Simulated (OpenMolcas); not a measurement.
# Tc⁴⁺ among point charges: CASSCF and CASPT2 levels and susceptibility, part 2 of 2

How does a field of 6 point charges split the states of Tc⁴⁺, and what χT follows?

OpenMolcas 26.06; ANO-RCC-VDZP, DKH2, active space 3 electrons in 5 orbitals (4d), orbitals: per spin and parity. Surroundings: 6 point charges of -1.7 e arranged as a tetragonal octahedron (D4h), 1.91 Å from the ion, with the axial distance 1.757 Å.

## Step 6: CASPT2: IPEA 0.25, imaginary shift 0.1 (closed shells correlated: 4s 4p)

Input file a.inp:

```
>>> COPY JOB001 $Project.JobIph
&CASPT2
Multistate=10 1 2 3 4 5 6 7 8 9 10
NoMult
Frozen=8 6
IPEA=0.25
Imaginary=0.1
MaxIter=60
WThr=0.0 0.3 0.05
PrWF=0.5
NoMix
>>> COPY JOB002 $Project.JobIph
&CASPT2
Multistate=40 1 2 3 4 5 6 7 8 9 10 11 12 13 14 15 16 17 18 19 20 21 22
23 24 25 26 27 28 29 30 31 32 33 34 35 36 37 38 39 40
NoMult
Frozen=8 6
IPEA=0.25
Imaginary=0.1
MaxIter=60
WThr=0.0 0.3 0.05
PrWF=0.5
NoMix
```

Standard output:

```text
Orbital specifications:
      -----------------------

      Symmetry species                           1   2
                                                ag  au
      Frozen orbitals                            8   6
      Inactive orbitals                          1   3
      Active orbitals                            5   0
      Secondary orbitals                         7  13
      Deleted orbitals                           0   0
      Number of basis functions                 21  22
Type of calculation                        SS-CASPT2
      Fock operator                              state-specific
      IPEA shift                                 0.25
      Real shift                                 0.00
      Imaginary shift                            0.10
      The input orbitals will be transformed to quasi-canonical
Reference energy:       -4290.8615798963
      E2 (Non-variational):      -0.1896214155
      Shift correction:          -0.0000973080
      E2 (Variational):          -0.1897187235
      Total energy:           -4291.0512986199
      Residual norm:              0.0000000289
      Reference weight:           0.96040
      Contributions to the CASPT2 correlation energy
      Active & Virtual Only:         -0.0133749161
      One Inactive Excited:          -0.0864930693
      Two Inactive Excited:          -0.0897534301
Reference energy:       -4290.8161569447
      E2 (Non-variational):      -0.1886348876
      Shift correction:          -0.0000942368
      E2 (Variational):          -0.1887291244
      Total energy:           -4291.0048860691
      Residual norm:              0.0000000456
      Reference weight:           0.96079
      Contributions to the CASPT2 correlation energy
      Active & Virtual Only:         -0.0128691233
      One Inactive Excited:          -0.0865483459
      Two Inactive Excited:          -0.0892174184
::    CASPT2 Root  1     Total energy:  -4291.05129862
::    CASPT2 Root  2     Total energy:  -4291.00488607
::    CASPT2 Root  3     Total energy:  -4291.00473563
::    CASPT2 Root  4     Total energy:  -4291.00473563
::    CASPT2 Root  5     Total energy:  -4290.97564965
::    CASPT2 Root  6     Total energy:  -4290.97564965
::    CASPT2 Root  7     Total energy:  -4290.96355590
::    CASPT2 Root  8     Total energy:  -4290.92477423
::    CASPT2 Root  9     Total energy:  -4290.92477422
::    CASPT2 Root 10     Total energy:  -4290.92096590
Orbital specifications:
      -----------------------

      Symmetry species                           1   2
                                                ag  au
      Frozen orbitals                            8   6
      Inactive orbitals                          1   3
      Active orbitals                            5   0
      Secondary orbitals                         7  13
      Deleted orbitals                           0   0
      Number of basis functions                 21  22
Type of calculation                        SS-CASPT2
      Fock operator                              state-specific
      IPEA shift                                 0.25
      Real shift                                 0.00
      Imaginary shift                            0.10
      The input orbitals will be transformed to quasi-canonical
Reference energy:       -4290.7862823732
      E2 (Non-variational):      -0.1976164956
      Shift correction:          -0.0001287200
      E2 (Variational):          -0.1977452156
      Total energy:           -4290.9840275888
      Residual norm:              0.0000001573
      Reference weight:           0.95710
      Contributions to the CASPT2 correlation energy
      Active & Virtual Only:         -0.0166036320
      One Inactive Excited:          -0.0894844052
      Two Inactive Excited:          -0.0915284584
Reference energy:       -4290.7850966012
      E2 (Non-variational):      -0.1963637036
      Shift correction:          -0.0001149552
      E2 (Variational):          -0.1964786588
      Total energy:           -4290.9815752600
      Residual norm:              0.0000001319
      Reference weight:           0.95800
      Contributions to the CASPT2 correlation energy
      Active & Virtual Only:         -0.0163173384
      One Inactive Excited:          -0.0887129613
      Two Inactive Excited:          -0.0913334040
::    CASPT2 Root  1     Total energy:  -4290.98402759
::    CASPT2 Root  2     Total energy:  -4290.98157526
::    CASPT2 Root  3     Total energy:  -4290.98157522
::    CASPT2 Root  4     Total energy:  -4290.98282801
::    CASPT2 Root  5     Total energy:  -4290.97923288
::    CASPT2 Root  6     Total energy:  -4290.95415948
::    CASPT2 Root  7     Total energy:  -4290.95415948
::    CASPT2 Root  8     Total energy:  -4290.95490339
::    CASPT2 Root  9     Total energy:  -4290.94461551
::    CASPT2 Root 10     Total energy:  -4290.93796222
::    CASPT2 Root 11     Total energy:  -4290.93796222
::    CASPT2 Root 12     Total energy:  -4290.93245802
::    CASPT2 Root 13     Total energy:  -4290.93106300
::    CASPT2 Root 14     Total energy:  -4290.92467798
::    CASPT2 Root 15     Total energy:  -4290.92475045
::    CASPT2 Root 16     Total energy:  -4290.91916833
::    CASPT2 Root 17     Total energy:  -4290.91916832
::    CASPT2 Root 18     Total energy:  -4290.91279210
::    CASPT2 Root 19     Total energy:  -4290.91279210
::    CASPT2 Root 20     Total energy:  -4290.88968935
::    CASPT2 Root 21     Total energy:  -4290.88867576
::    CASPT2 Root 22     Total energy:  -4290.88867576
::    CASPT2 Root 23     Total energy:  -4290.88087246
::    CASPT2 Root 24     Total energy:  -4290.86752665
::    CASPT2 Root 25     Total energy:  -4290.86752666
::    CASPT2 Root 26     Total energy:  -4290.87372773
::    CASPT2 Root 27     Total energy:  -4290.86142107
::    CASPT2 Root 28     Total energy:  -4290.86760654
::    CASPT2 Root 29     Total energy:  -4290.86760653
::    CASPT2 Root 30     Total energy:  -4290.85689526
```

This run took 2.6 s in all on 1 thread of Arm Neoverse V2, shared host.

SS-CASPT2: lowest energy less the reference's lowest, -0.1897 hartree; reference weights 0.950 to 0.961.

States without spin-orbit coupling:

| state | degeneracy | E (cm-1) | free-ion L (%) |
| --- | --- | --- | --- |
| 4B1 | 1 | 0 | F (100) |
| 4B2 | 1 | 10186 | F (100) |
| 4E | 2 | 10219 | F (93) |
| 2B1 | 1 | 14764 | G (67) |
| 2A1 | 1 | 15028 | G (65) |
| 2E | 2 | 15303 | G (40) |
| 2A2 | 1 | 15817 | G (49) |
| 4E | 2 | 16603 | F (77) |
| 4A2 | 1 | 19257 | F (98) |
| 2B2 | 1 | 21156 | D (47) |
| 2E | 2 | 21320 | D (37) |
| 2A1 | 1 | 23414 | G (99) |
| 2E | 2 | 24874 | H (51) |
| 2B2 | 1 | 26082 | H (52) |
| 2A2 | 1 | 26389 | P (39) |
| 4E | 2 | 27769 | P (69) |
| 2B1 | 1 | 27774 | D (50) |
| 2A1 | 1 | 27790 | H (51) |
| 4A2 | 1 | 28605 | P (98) |
| 2E | 2 | 28999 | H (43) |
| 2E | 2 | 30399 | H (31) |
| 2A2 | 1 | 35469 | H (62) |
| 2E | 2 | 35692 | D (41) |
| 2A2 | 1 | 37404 | H (72) |

With spin-orbit coupling:

| E (cm-1) | Degeneracy | Label | 2S+1 | g |
| --- | --- | --- | --- | --- |
| 0 | 2 | E1/2 | 4 | 0.01 0.01 5.11 |
| 9 | 2 | E3/2 | 4 | 1.68 3.45 3.45 |
| 9640 | 2 | E1/2 | 4 | 0.91 2.11 2.11 |
| 9730 | 2 | E3/2 | 4 | 1.30 1.86 1.86 |
| 10030 | 2 | E1/2 | 4 | 0.67 1.72 1.72 |
| 10580 | 2 | E3/2 | 4 | 1.52 2.19 2.19 |
| 10650 | 2 | E1/2 | 4 | 1.09 1.09 4.51 |
| 10660 | 2 | E3/2 | 4 | 1.13 1.13 5.74 |
| 14640 | 2 | E1/2 | 2 | 0.52 2.53 2.53 |
| 14870 | 2 | E3/2 | 2 | 0.26 2.12 2.12 |
| 15110 | 2 | E1/2 | 2 | 1.46 2.23 2.23 |
| 15550 | 2 | E3/2 | 2 | 0.78 0.88 0.88 |
| 15820 | 2 | E3/2 | 4 | 1.48 1.60 1.60 |
| 15860 | 2 | E1/2 | 2 | 0.31 0.31 2.10 |
| 16820 | 2 | E3/2 | 4 | 0.09 1.42 1.42 |
| 17490 | 2 | E1/2 | 4 | 1.25 1.25 4.20 |
| 18400 | 2 | E1/2 | 4 | 1.56 1.56 7.61 |
| 19380 | 2 | E1/2 | 4 | 1.94 4.30 4.30 |
| 19420 | 2 | E3/2 | 4 | 0.08 0.08 5.65 |
| 21430 | 2 | E3/2 | 2 | 0.70 0.97 0.97 |
| 21970 | 2 | E1/2 | 2 | 0.19 0.19 0.88 |
| 22110 | 2 | E3/2 | 2 | 0.37 0.37 2.34 |
| 23880 | 2 | E1/2 | 2 | 2.98 2.99 2.99 |
| 24790 | 2 | E1/2 | 2 | 0.18 0.18 0.54 |

Powder χT (cm³ K/mol): 0.98 at 2 K, 1.18 at 5 K, 1.31 at 10 K, 1.36 at 20 K, 1.38 at 50 K, 1.40 at 100 K, 1.41 at 150 K, 1.42 at 200 K, 1.42 at 250 K, 1.43 at 300 K.

## Step 7: The methods side by side

A. CASSCF
B. SS-CASPT2, IPEA 0.25, imaginary shift 0.1 (closed shells correlated: 4s 4p)

| method | ground state | first state of that spin (cm-1) | first gap with spin-orbit (cm-1) | χT at 300 K |
| --- | --- | --- | --- | --- |
| A | 4B1 | 4B2 9969 | 17.4 | 1.45 |
| B | 4B1 | 4B2 10190 | 9.2 | 1.43 |

## Step 8: Summary of results

What follows sums up all 2 parts.

```
                                            quantity                                                                        value
                                              method  SS-CASPT2, IPEA 0.25, imaginary shift 0.1 (closed shells correlated: 4s 4p)
                              spin-free ground state                                              4B1, 1-fold in its orbital part
first state of the same spin within the active space                                                            4B2 at 10200 cm⁻¹
                                        lowest level                                            2-fold E1/2, g = 0.01, 0.01, 5.11
                                          next level                                                                     9.2 cm⁻¹
                                         χT at 300 K                                                               1.43 cm³ K/mol
                           effective moment at 300 K                                                                      3.39 μB
```

Cost by method:

| method | time of its own steps | time with the reference |
| --- | --- | --- |
| A. CASSCF | 8.7 s | 8.7 s |
| B. SS-CASPT2, IPEA 0.25, imaginary shift 0.1, +4s 4p | 2.6 s | 11 s |

Times are of one thread on a shared host.

In words: The spin-free ground state (4B1) comes to 100 % from free-ion F terms and keeps the highest spin of the shell. χT at 300 K is 1.43, against 1.88 cm³ K/mol for the spin alone, so spin-orbit coupling lowers it. The field of point charges can differ much from that of real complexes. This is an electrostatic model: the charges have no orbitals.
